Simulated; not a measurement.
# TiC: a trial structure relaxed

Where does TiC go from the start given, AuCd (B19) type (Pmma, No. 51)?

Computed with an electronic-structure code (DFT r2SCAN, scalar-relativistic, plane waves, PAW, unless a step's input says otherwise).

### Step 1. The structure to begin with

It takes space group Pmma (No. 51, orthorhombic). The conventional cell has a = 3.921 Å, b = 2.595 Å, c = 4.004 Å, α = 90.00°, β = 90.00°, γ = 90.00°. Ti (site symmetry mm2) has 8 C at 2.38 to 2.40 Å and 4 Ti at 2.47 to 2.60 Å as nearest neighbours. C (site symmetry mm2) is surrounded by 8 Ti at 2.38 to 2.40 Å.

As a file:

```cif
data_structure
_symmetry_space_group_name_H-M 'Pmma'
_symmetry_Int_Tables_number 51
_cell_length_a 3.9214
_cell_length_b 2.5950
_cell_length_c 4.0038
_cell_angle_alpha 90.000
_cell_angle_beta 90.000
_cell_angle_gamma 90.000
_cell_volume 40.74
loop_
_atom_site_label
_atom_site_type_symbol
_atom_site_symmetry_multiplicity
_atom_site_Wyckoff_symbol
_atom_site_fract_x
_atom_site_fract_y
_atom_site_fract_z
_atom_site_occupancy
Ti1 Ti 2 e 0.75000 0.00000 0.68700 1
C1 C 2 f 0.75000 0.50000 0.18800 1
```

This is candidate A: AuCd (B19) type (Pmma, No. 51).

### Step 2. Quick check of gap, pressure and forces (candidate A)

input.yaml

```yaml
crystal:
  lattice:
    - [3.9213804899, 0.0, 0.0]
    - [0.0, 2.5950312066, 0.0]
    - [0.0, 0.0, 4.003762433]
  atoms:
    - { symbol: Ti, position: [0.75, 0.0, 0.687] }
    - { symbol: Ti, position: [0.25, 0.0, 0.313] }
    - { symbol: C, position: [0.75, 0.5, 0.188] }
    - { symbol: C, position: [0.25, 0.5, 0.812] }
basis:
  ecutwfc: 500
kpoints:
  mp_grid: { grid: [6, 8, 4] }
hamiltonian:
  xc: r2scan
scf:
  occupations: { method: gaussian, width: 0.1 }
  lower_state_search: "off"
output:
  forces: true
  stress: true
  eigenvalues: true
```

Command:

```sh
> dft run input.yaml --threads 1 --pin off --max-ram 2560MiB --backend cpu --events-out ev --progress --plain --runs-dir out
```

What it wrote, cut to the lines that bear on the results:

```text
Warning: RAYON_NUM_THREADS=1 ignored (pool sized by the plan → 1); use --threads N
[...]
Pseudopotentials: kind: paw
Pseudopotential: Ti, paw, valence charge 12, recommended cutoff 500 eV (meta_gga), Ti.paw
Pseudopotential: C, paw, valence charge 4, recommended cutoff 500 eV (meta_gga), C.paw
Functional definition: r2SCAN
[...]
Crystal: 4 atoms, lattice volume = 40.743 Å³
Basis set: ecut = 500 eV, 1029 PW (Γ), exchange–correlation on 120×80×120 points (64 copies of the dense FFT grid, shifted against one another)
Bands: 20, of which v1, the nominal top of the filled ones, is band 16 counted from 1 (15 counted from 0)
Symmetry: 8 space group operations
Space group: Pmma (ITA 51), of the structure as read, at distance tolerance 3.4e-5 Å
[...]
Entropy (-TS):   -0.015458 eV (-3.865 meV/atom)
Fermi energy:    15.342850 eV
[...]
--- Forces (eV/Å), atoms counted from 1 ---
  atom   1  Ti     0.00000000     0.00000000     3.28547891
  atom   2  Ti     0.00000000     0.00000000    -3.28547891
  atom   3  C      0.00000000     0.00000000     1.30954648
  atom   4  C      0.00000000     0.00000000    -1.30954648
[...]
--- Stress (GPa, compression-positive) ---
       25.921005       0.000000       0.000000
        0.000000     -13.057418       0.000000
        0.000000       0.000000     -25.733403
  P = ⅓ Tr σ = -4.2899 GPa (-42.899 kbar)
--- Band table (eV; the first three rows and the last of 60) ---
  k-point 0: bands = ["-44.0323", "-43.7596", "-19.6464", "-19.4268", "-18.9147", "-18.7123", "-18.6566", "-18.4917", "1.1681", "4.3747", "11.0798", "11.2600", "13.4976", "14.1296", "14.1568", "15.6316", "15.8883", "17.2751", "17.3902", "17.9363"]
[...]
```

It took 15 s on 1 thread of AMD EPYC 7R43 (Zen 3), shared host; peak memory 0.48 GiB.

The probe gives pressure -4.3 GPa, largest force 3.29 eV/Å, gap on this mesh none (metal). With stress or forces this large, a rough relaxation on a coarse mesh goes ahead of the careful one.

(Continued in part 2 of 3.)
